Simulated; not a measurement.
# AgBiSeS: energies, forces and stress near the listed structure

Aim: see how energy, forces, stress and gap of AgBiSeS answer to moves of single atoms, swapped elements. Nothing is relaxed unless a step says so.

Method: DFT PBE, scalar-relativistic, plane waves, PAW.

### Step 1. Starting point

Symmetry: P4/mmm, No. 123, tetragonal system. Conventional cell: a = 4.024 Å, b = 4.024 Å, c = 5.922 Å, α = 90.00°, β = 90.00°, γ = 90.00°. Ag (site symmetry 4/mmm) is surrounded by 4 Se at 2.85 Å and 2 S at 2.96 Å. Bi (site symmetry 4/mmm) is surrounded by 4 S at 2.85 Å and 2 Se at 2.96 Å. Se (site symmetry 4/mmm) is surrounded by 4 Ag at 2.85 Å and 2 Bi at 2.96 Å. S (site symmetry 4/mmm) is surrounded by 4 Bi at 2.85 Å and 2 Ag at 2.96 Å.

Coordinates:

```cif
data_structure
_symmetry_space_group_name_H-M 'P4/mmm'
_symmetry_Int_Tables_number 123
_cell_length_a 4.0242
_cell_length_b 4.0242
_cell_length_c 5.9224
_cell_angle_alpha 90.000
_cell_angle_beta 90.000
_cell_angle_gamma 90.000
_cell_volume 95.91
loop_
_atom_site_label
_atom_site_type_symbol
_atom_site_symmetry_multiplicity
_atom_site_Wyckoff_symbol
_atom_site_fract_x
_atom_site_fract_y
_atom_site_fract_z
_atom_site_occupancy
Ag1 Ag 1 a 0.00000 0.00000 0.00000 1
Bi1 Bi 1 d 0.50000 0.50000 0.50000 1
Se1 Se 1 c 0.50000 0.50000 0.00000 1
S1 S 1 b 0.00000 0.00000 0.50000 1
```

The structure comes from the Materials Project (structure only).

### Step 2. A single atom displaced

What differs from the listed cell: atom 4 (S) moved by 0.09 Å.

Input file input.yaml:

```yaml
crystal:
  lattice:
    - [4.024249, 0.0, 0.0]
    - [0.0, 4.024249, 0.0]
    - [0.0, 0.0, 5.922352]
  atoms:
    - { symbol: Ag, position: [0.0, 0.0, 0.0] }
    - { symbol: Bi, position: [0.5, 0.5, 0.5] }
    - { symbol: Se, position: [0.5, 0.5, 0.0] }
    - { symbol: S, position: [0.0223644213, 0.0, 0.5] }
basis:
  ecutwfc: 420
kpoints:
  mp_grid: { grid: [10, 10, 6] }
hamiltonian:
  xc: pbe
scf:
  occupations: { method: gaussian, width: 0.1 }
output:
  forces: true
  stress: true
  eigenvalues: true
  write_density: true
  write_potential: true
  elf: true
  volumetric_format: npy
```

On the command line:

```sh
> dft run input.yaml --threads 1 --pin off --max-ram 1331MiB --backend cpu --events-out ev --progress --plain --runs-dir out
```

Standard output:

```text
Warning: RAYON_NUM_THREADS=1 ignored (pool sized by the plan → 1); use --threads N
Engine: dft, x86_64-unknown-linux-gnu
Pseudopotentials: kind: paw
Pseudopotential: Ag, paw, valence charge 19, recommended cutoff 420 eV (normal), Ag.paw
Pseudopotential: Bi, paw, valence charge 15, recommended cutoff 420 eV (normal), Bi.paw
Pseudopotential: Se, paw, valence charge 16, recommended cutoff 420 eV (normal), Se.paw
Pseudopotential: S, paw, valence charge 6, recommended cutoff 420 eV (normal), S.paw
Functional definition: PBE
  parameter kappa = 0.804
  parameter beta = 0.06672455060314922
  exchange = pbe_x(kappa = kappa, mu = beta*pi^2/3)
  correlation = pbe_c(beta = beta)
Crystal: 4 atoms, lattice volume = 95.910 Å³
Basis set: ecut = 420 eV, 1859 PW (Γ), exchange–correlation on 54×54×80 points (8 copies of the dense FFT grid, shifted against one another)
Bands: 34, of which v1, the nominal top of the filled ones, is band 28 counted from 1 (27 counted from 0)
Symmetry: 4 space group operations
Space group: Pmm2 (ITA 25), of the structure as read, at distance tolerance 4.6e-5 Å
k-points: 144 of 600 (time reversal used)
Non-local potential: Ag, projectors of the file, l = 0: 3, l = 1: 2, l = 2: 2, l = 3: 1
Non-local potential: Bi, projectors of the file, l = 0: 2, l = 1: 2, l = 2: 2, l = 3: 2
Non-local potential: Se, projectors of the file, l = 0: 2, l = 1: 2, l = 2: 3, l = 3: 1
Non-local potential: S, projectors of the file, l = 0: 2, l = 1: 2, l = 2: 2
PAW form: soft (Blöchl's): semilocal exchange-correlation on the pseudo side does not see the compensation charge
PAW one-centre angular grid: Ag, 590 points (default); XC on 64 Gauss nodes
PAW one-centre angular grid: Bi, 590 points (default); XC on 64 Gauss nodes
PAW one-centre angular grid: Se, 590 points (default); XC on 64 Gauss nodes
PAW one-centre angular grid: S, 110 points (default); XC on 64 Gauss nodes
Initial density: superposition of atomic densities (neutral atoms: chi_scale 0, normalization atom), corrected by the library's trained network
Initial wavefunctions: pseudopotential atomic-orbital guess
Functional: x = pbe(κ = 0.804, μ = 0.2195149727645171), c = pbe(β = 0.06672455060314922)
SCF iter   1: F=—  HF=-26358.909002 eV  |F-HF|=—  |Δ(HF+E_count)|=         —  Δρ=2.26e-3  dr2=7.29e-3  ethr=1.77e-3  ⟨swp⟩=7.0  Hψ=19202  notcnv=0  defer=1
preconditioner: auto → Kerker (q_TF=auto, 2.494 Å⁻¹)  [metal: Δε(μ)=0.029 eV  Ē_g=8.738 eV  σ=0.100 eV  W_gap=0.16  n_scr=28 (ndim 8)  ℏωp=20.1 eV  f_vac=0.009  D(μ)=1.22/eV (n_scr^D=2)]
SCF iter   2: F=—  HF=-26358.908943 eV  |F-HF|=—  |Δ(HF+E_count)|=   5.94e-5  Δρ=1.07e-3  dr2=1.72e-3  ethr=1.30e-5  ⟨swp⟩=2.0  Hψ=7715  notcnv=0  defer=1
SCF iter   3: F=—  HF=-26358.908653 eV  |F-HF|=—  |Δ(HF+E_count)|=   2.90e-4  Δρ=3.94e-4  dr2=1.93e-4  ethr=3.07e-6  ⟨swp⟩=2.2  Hψ=6235  notcnv=0  defer=1
SCF iter   4: F=—  HF=-26358.908634 eV  |F-HF|=—  |Δ(HF+E_count)|=   1.94e-5  Δρ=1.41e-4  dr2=2.08e-5  ethr=3.44e-7  ⟨swp⟩=2.0  Hψ=6392  notcnv=0  defer=1
SCF iter   5: F=—  HF=-26358.908626 eV  |F-HF|=—  |Δ(HF+E_count)|=   8.10e-6  Δρ=3.22e-5  dr2=1.54e-6  ethr=3.72e-8  ⟨swp⟩=2.2  Hψ=7146  notcnv=0  defer=1
SCF iter   6: F=—  HF=-26358.908626 eV  |F-HF|=—  |Δ(HF+E_count)|=   2.57e-7  Δρ=1.39e-5  dr2=2.73e-7  ethr=2.75e-9  ⟨swp⟩=2.0  Hψ=8175  notcnv=0  defer=1
SCF iter   7: F=-26358.908626 eV  HF=-26358.908626 eV  |F-HF|=6.39e-9  |Δ(HF+E_count)|=   5.77e-8  Δρ=5.84e-6  dr2=4.38e-8  ethr=1.79e-10  ⟨swp⟩=12.7  Hψ=41632  notcnv=0
SCF 1 converged in 7 iterations: F = -26358.908626 eV  dr2 = 4.38e-8
  Residual-converged pass: ⟨swp⟩=1.0  Hψ=5474  notcnv=0  max |occ|·‖R‖ = 7.1e-9 eV (tolerance 1.0e-8 eV)  dr2=4.38e-8  dr2_onsite=1.21e-8  max |Δocc| = 1.6e-11
SCF converged after 7 iterations
Free energy (F): -26358.908626 eV
Harris-Foulkes:  -26358.908626 eV  (|F-HF|=6.39e-9)
Internal energy: -26358.902442 eV  (E = F + TS)
E sigma→0 (E₀):  -26358.905534 eV
Entropy (-TS):   -0.006184 eV (-1.546 meV/atom)
Fermi energy:    10.217443 eV
--- Per-component energies (eV) ---
  E_band       = -793.148817
  E_kinetic    = 1051.983311
  E_local      = -7231.345034  (includes V_loc(G=0)·N_el)
  E_nonlocal   = 77.919105
  E_hartree    = 3179.227314
  E_xc         = -536.186312
  E_vxc        = -562.815079  (∫ρ·V_xc dr)
  E_paw        = -17078.865981  (= ΣΔE_a)
  E_vpaw       = -487.340657  (= ΣTr[D̂ρ^β])
  E_aug_tail   = -0.000696  (compensation charges beyond the density's cutoff)
  E_ewald      = -5821.634149
  E_smearing   = -0.006184  (= −TS)
  E_closure    = 0.000000  (closes the sum)
  Σ components = -26358.908626   (vs F -26358.908626, Δ=0.00e0)
--- Forces (eV/Å), atoms counted from 1 ---
  atom   1  Ag    -0.06144133     0.00000000     0.00000000
  atom   2  Bi     0.04823350     0.00000000     0.00000000
  atom   3  Se     0.05385871     0.00000000     0.00000000
  atom   4  S     -0.04064578     0.00000000     0.00000000
  max |Σ_I F_I| component: 5.11e-6 eV/Å
--- Stress (GPa, compression-positive) ---
        0.106498       0.000000       0.000000
        0.000000       0.152346       0.000000
        0.000000       0.000000      -0.261852
  P = ⅓ Tr σ = -0.0010 GPa (-0.010 kbar)
--- Band table (eV; the first three rows and the last of 144) ---
  k-point 0: bands = ["-80.7243", "-44.2474", "-44.2471", "-44.2030", "-37.3123", "-37.2932", "-37.2932", "-37.2458", "-37.2443", "-13.5291", "-13.4988", "-13.4710", "-13.4428", "-13.4420", "-4.5309", "-2.3888", "1.3442", "4.5911", "6.0030", "6.0338", "6.4924", "6.7117", "6.8788", "6.8806", "7.0057", "8.3341", "8.7900", "8.7910", "11.0982", "13.6412", "14.3553", "14.5720", "14.8412", "17.4781"]
  k-point 1: bands = ["-80.7243", "-44.2474", "-44.2471", "-44.2030", "-37.3123", "-37.2932", "-37.2932", "-37.2458", "-37.2443", "-13.5291", "-13.4988", "-13.4704", "-13.4428", "-13.4421", "-4.4809", "-2.4771", "1.2155", "4.9322", "5.9742", "6.0040", "6.4930", "6.7117", "6.9253", "6.9481", "6.9526", "8.4166", "8.7522", "8.7534", "11.4870", "13.6206", "13.7694", "14.2550", "14.5085", "17.6076"]
  k-point 2: bands = ["-80.7243", "-44.2474", "-44.2471", "-44.2030", "-37.3123", "-37.2932", "-37.2932", "-37.2458", "-37.2443", "-13.5291", "-13.4988", "-13.4692", "-13.4429", "-13.4422", "-4.3661", "-2.6705", "1.0263", "5.3538", "5.9243", "5.9549", "6.4946", "6.7117", "7.0840", "7.0841", "7.2982", "8.4800", "8.6644", "8.6717", "11.8585", "12.4839", "13.5737", "14.0904", "14.4268", "16.7612"]
  k-point 143: bands = ["-80.7242", "-44.2483", "-44.2480", "-44.2029", "-37.3122", "-37.2933", "-37.2932", "-37.2459", "-37.2439", "-13.5463", "-13.4764", "-13.4512", "-13.4504", "-13.4387", "-2.3870", "-2.3156", "-0.8715", "4.0935", "4.0943", "5.9347", "6.8560", "6.8563", "6.9226", "6.9245", "7.0805", "7.1922", "8.0746", "9.0532", "10.6530", "13.0336", "14.6084", "14.6214", "15.9760", "15.9969"]
```

Wall time 1.9 min (1 thread of an x86-64 CPU, shared host); peak memory 0.61 GiB.

Density in a lattice plane of the grid's cell (edges 4.02 and 5.92 Å, at 0.000 of the third edge), which holds Ag and S.

Ten even steps from ' ' (0.03 e/Å³) to '@' (21.09 e/Å³):
```
##++::                      ::++
::::..                      ..::
                                
                                
                                
                                
                                
                                
                                
                                
                                
                                
                                
                                
                                
                                
                                
::::..                      ..::
##++::                      ::++
@@##==..                  ..==##
```
Columns run along the first of these edges and rows up along the second, over one cell in 16 and 20 even steps from the bottom left corner. Atoms in the plane (fractional): Ag at (0.00, 0.00), S at (0.02, 0.50).

ELF in the same plane.

Ten even steps from '0' (0.01) to '9' (0.88):
```
8764211000112467
6653210000012356
4322100000011223
1111000000000111
2221100000000111
7765310000012456
9998641000025799
9999863100147999
3379873100148996
0048974100258982
3379873100148996
9999863100147999
9998641000025799
7765310000012456
2221100000000111
1111000000000111
4322100000011223
6653210000012356
8764211000112467
9875211000112578
```
Columns run along the first of these edges and rows up along the second, over one cell in 16 and 20 even steps from the bottom left corner. Atoms in the plane (fractional): Ag at (0.00, 0.00), S at (0.02, 0.50).

Both are smooth fields of the valence electrons: close to the nuclei they are not physical.

Outside the cores ELF peaks at 0.89 in the shell around S, 0.8 Å from S; 0.81 in the shell around Se, 0.8 Å from Se.

### Step 3. Substitution of an element, cell strained: Bi → As, first probe

What differs from the listed cell: As takes all sites of Bi, and lengths are scaled by 0.966 as a first guess of the size; strain xx, yy, zz, yz, xz, xy = -2.7, -2.7, +0.3, +0.0, +0.0, +0.0 %.

Input file input.yaml:

```yaml
crystal:
  lattice:
    - [3.7859333471, 0.0, 0.0]
    - [0.0, 3.7859333471, 0.0]
    - [0.0, 0.0, 5.7433333389]
  atoms:
    - { symbol: Ag, position: [0.0, 0.0, 0.0] }
    - { symbol: As, position: [0.5, 0.5, 0.5] }
    - { symbol: Se, position: [0.5, 0.5, 0.0] }
    - { symbol: S, position: [0.0, 0.0, 0.5] }
basis:
  ecutwfc: 420
kpoints:
  mp_grid: { grid: [6, 6, 4] }
hamiltonian:
  xc: pbe
scf:
  occupations: { method: gaussian, width: 0.1 }
output:
  forces: true
  stress: true
  eigenvalues: true
```

On the command line:

```sh
> dft run input.yaml --threads 1 --pin off --max-ram 1331MiB --backend cpu --events-out ev --progress --plain --runs-dir out
```

Standard output:

```text
Warning: RAYON_NUM_THREADS=1 ignored (pool sized by the plan → 1); use --threads N
[... 3 set-up lines as earlier in the session ...]
Pseudopotential: As, paw, valence charge 15, recommended cutoff 420 eV (normal), As.paw
[... 7 set-up lines as earlier in the session ...]
Crystal: 4 atoms, lattice volume = 82.321 Å³
Basis set: ecut = 420 eV, 1595 PW (Γ), exchange–correlation on 54×54×80 points (8 copies of the dense FFT grid, shifted against one another)
Bands: 34, of which v1, the nominal top of the filled ones, is band 28 counted from 1 (27 counted from 0)
Symmetry: 16 space group operations
Space group: P4/mmm (ITA 123), of the structure as read, at distance tolerance 4.4e-5 Å
k-points: 30 of 144
[... 1 set-up line as earlier in the session ...]
Non-local potential: As, projectors of the file, l = 0: 2, l = 1: 2, l = 2: 3, l = 3: 1
[... 4 set-up lines as earlier in the session ...]
PAW one-centre angular grid: As, 590 points (default); XC on 64 Gauss nodes
[... 5 set-up lines as earlier in the session ...]
SCF iter   1: F=—  HF=-18817.690831 eV  |F-HF|=—  |Δ(HF+E_count)|=         —  Δρ=4.25e-3  dr2=3.32e-2  ethr=1.77e-3  ⟨swp⟩=5.9  Hψ=3767  notcnv=0
preconditioner: auto → Resta (q_TF=auto, 2.559 Å⁻¹)  ε∞=6.6  [insulator: Δε(μ)=0.122 eV  Ē_g=9.145 eV  σ=0.100 eV  W_gap=0.61  n_scr=20 (ndim 8)  ℏωp=21.7 eV  f_vac=0.007  D(μ)=0.93/eV (n_scr^D=2)  ε∞_Penn≈6.6]
SCF iter   2: F=—  HF=-18817.686634 eV  |F-HF|=—  |Δ(HF+E_count)|=   4.20e-3  Δρ=2.54e-3  dr2=1.32e-2  ethr=5.93e-5  ⟨swp⟩=1.1  Hψ=1263  notcnv=0
preconditioner: auto → Kerker (q_TF=auto, 2.559 Å⁻¹)  [metal: Δε(μ)=0.093 eV  Ē_g=9.133 eV  σ=0.100 eV  W_gap=0.49  n_scr=20 (ndim 8)  ℏωp=21.7 eV  f_vac=0.007  D(μ)=0.96/eV (n_scr^D=2)]
SCF iter   3: F=—  HF=-18817.683165 eV  |F-HF|=—  |Δ(HF+E_count)|=   3.47e-3  Δρ=4.91e-4  dr2=4.08e-4  ethr=2.36e-5  ⟨swp⟩=2.0  Hψ=1319  notcnv=0
SCF iter   4: F=—  HF=-18817.683075 eV  |F-HF|=—  |Δ(HF+E_count)|=   8.98e-5  Δρ=2.26e-4  dr2=5.00e-5  ethr=7.28e-7  ⟨swp⟩=2.0  Hψ=1352  notcnv=0
SCF iter   5: F=—  HF=-18817.683215 eV  |F-HF|=—  |Δ(HF+E_count)|=   1.40e-4  Δρ=6.03e-5  dr2=6.31e-6  ethr=8.93e-8  ⟨swp⟩=2.0  Hψ=1673  notcnv=0
SCF iter   6: F=—  HF=-18817.683213 eV  |F-HF|=—  |Δ(HF+E_count)|=   2.25e-6  Δρ=3.27e-5  dr2=1.28e-6  ethr=1.13e-8  ⟨swp⟩=2.0  Hψ=1697  notcnv=0
SCF iter   7: F=—  HF=-18817.683213 eV  |F-HF|=—  |Δ(HF+E_count)|=   3.68e-7  Δρ=9.39e-6  dr2=1.31e-7  ethr=2.28e-9  ⟨swp⟩=2.0  Hψ=1482  notcnv=0
SCF iter   8: F=-18817.683213 eV  HF=-18817.683213 eV  |F-HF|=3.04e-8  |Δ(HF+E_count)|=   2.00e-8  Δρ=2.96e-6  dr2=2.02e-8  ethr=1.79e-10  ⟨swp⟩=7.7  Hψ=4235  notcnv=0
SCF 1 converged in 8 iterations: F = -18817.683213 eV  dr2 = 2.02e-8
SCF converged after 8 iterations
Free energy (F): -18817.683213 eV
Harris-Foulkes:  -18817.683213 eV  (|F-HF|=3.04e-8)
Internal energy: -18817.677770 eV  (E = F + TS)
E sigma→0 (E₀):  -18817.680492 eV
Entropy (-TS):   -0.005443 eV (-1.361 meV/atom)
Fermi energy:    10.331365 eV
--- Per-component energies (eV) ---
  E_band       = -926.245734
  E_kinetic    = 849.968557
  E_local      = -7226.089168  (includes V_loc(G=0)·N_el)
  E_nonlocal   = -1155.490413
  E_hartree    = 3533.948165
  E_xc         = -463.013110
  E_vxc        = -496.546861  (∫ρ·V_xc dr)
  E_paw        = -8248.969123  (= ΣΔE_a)
  E_vpaw       = 34.021512  (= ΣTr[D̂ρ^β])
  E_aug_tail   = -0.000291  (compensation charges beyond the density's cutoff)
  E_ewald      = -6108.032388
  E_smearing   = -0.005443  (= −TS)
  E_closure    = 0.000000  (closes the sum)
  Σ components = -18817.683213   (vs F -18817.683213, Δ=0.00e0)
--- Forces (eV/Å), atoms counted from 1 ---
  atom   1  Ag    -0.00000000    -0.00000000     0.00000000
  atom   2  As     0.00000000    -0.00000000     0.00000000
  atom   3  Se     0.00000000    -0.00000000     0.00000000
  atom   4  S     -0.00000000    -0.00000000     0.00000000
  max |Σ_I F_I| component: 6.51e-30 eV/Å
--- Stress (GPa, compression-positive) ---
       -0.877617       0.000000       0.000000
        0.000000      -0.877617       0.000000
        0.000000       0.000000      -1.482882
  P = ⅓ Tr σ = -1.0794 GPa (-10.794 kbar)
--- Band table (eV; the first three rows and the last of 30) ---
  k-point 0: bands = ["-81.0559", "-44.5943", "-44.5943", "-44.4700", "-37.4250", "-37.4117", "-37.4117", "-37.3782", "-37.3746", "-26.3149", "-26.3115", "-26.2371", "-26.2371", "-26.2128", "-4.5201", "-2.6770", "2.0234", "4.4846", "5.9880", "6.1867", "6.1867", "6.3011", "6.6464", "6.6464", "6.8323", "8.8738", "8.9431", "8.9431", "11.9926", "13.9658", "14.0894", "14.0894", "14.2040", "18.0578"]
  k-point 1: bands = ["-81.0559", "-44.5943", "-44.5943", "-44.4700", "-37.4250", "-37.4117", "-37.4117", "-37.3782", "-37.3746", "-26.3149", "-26.3115", "-26.2371", "-26.2371", "-26.2128", "-4.3922", "-2.8819", "1.8356", "5.0054", "5.9905", "6.0543", "6.0543", "6.3014", "6.8701", "6.8701", "6.9008", "8.8191", "8.8191", "8.9197", "12.1936", "12.8670", "14.0236", "14.0236", "14.2204", "18.3674"]
  k-point 2: bands = ["-81.0559", "-44.5943", "-44.5943", "-44.4700", "-37.4250", "-37.4117", "-37.4117", "-37.3782", "-37.3746", "-26.3149", "-26.3115", "-26.2371", "-26.2371", "-26.2128", "-4.2214", "-3.1294", "1.7237", "5.1614", "5.9691", "5.9691", "5.9930", "6.3017", "7.0644", "7.0644", "8.2608", "8.2652", "8.6768", "8.6768", "10.5398", "13.9733", "13.9733", "14.1161", "14.2376", "17.1195"]
  k-point 29: bands = ["-81.0558", "-44.5968", "-44.5968", "-44.4697", "-37.4247", "-37.4119", "-37.4119", "-37.3784", "-37.3736", "-26.3135", "-26.3114", "-26.2375", "-26.2375", "-26.2112", "-2.4395", "-2.2439", "-0.2819", "3.9956", "3.9956", "5.7775", "6.4548", "6.4548", "6.6711", "6.6711", "6.8478", "7.1233", "8.1900", "9.2263", "10.1936", "13.6573", "15.2857", "15.2857", "16.3512", "16.3512"]
```

It took 11 s on 1 thread of an x86-64 CPU, shared host; peak memory 0.43 GiB.

(Part 1 of 2 ends here.)
